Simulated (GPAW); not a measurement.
Cr3N4:

```
Cr N
1.0
     3.96345    0.00000    0.00000
     0.00000    3.96345    0.00000
     0.00000    0.00000    3.96345
Cr N
3 4
Cartesian
  1.9817 0.0000 1.9817
  1.9817 1.9817 0.0000
  0.0000 1.9817 1.9817
  1.9817 1.9817 1.9817
  1.9817 0.0000 0.0000
  0.0000 1.9817 0.0000
  0.0000 0.0000 1.9817
```

The cell comes from a database or a generator and needn't be the stable form of this composition.

Alike in all runs: program GPAW 26.7.0; functional PBEsol; potentials or basis PAW data sets generated in the run's folder for this functional; cutoff 800 eV; basis pw; k mesh 7 × 7 × 7; occupations fermi-dirac, width 0.05 eV.

Starts and where they ended:

| start | free energy over the lowest (meV/atom) | net moment (μB) | site or absolute moments (μB) | gap |
| --- | --- | --- | --- | --- |
| collinear spin, ferromagnetic start of up to 3 μB | 0.0 | 2.57 | Cr +1.02; N -0.00, -0.09 | none (metal or under the smearing width) |
| no spin polarisation | 8.3 | - | - | none (metal or under the smearing width) |
| collinear spin, ferromagnetic start of up to 4.5 μB | 0.0 | 2.57 | Cr +1.02; N -0.00, -0.09 | none (metal or under the smearing width) |

Allowing spin polarisation gains 8 meV/atom. A still lower state may exist.

Caveats: the moment fell far below its start of 4.5 μB, so a state of higher moment may lie lower in energy (some runs).

Time and hardware: 3 timed runs behind this (PBEsol single point; inputs of 7 atoms) needed 90 s to 3.5 min of wall time each, on one thread of Intel Xeon Platinum 8259CL (Skylake/Cascade Lake). The hosts were shared with other jobs, which can slow a run.
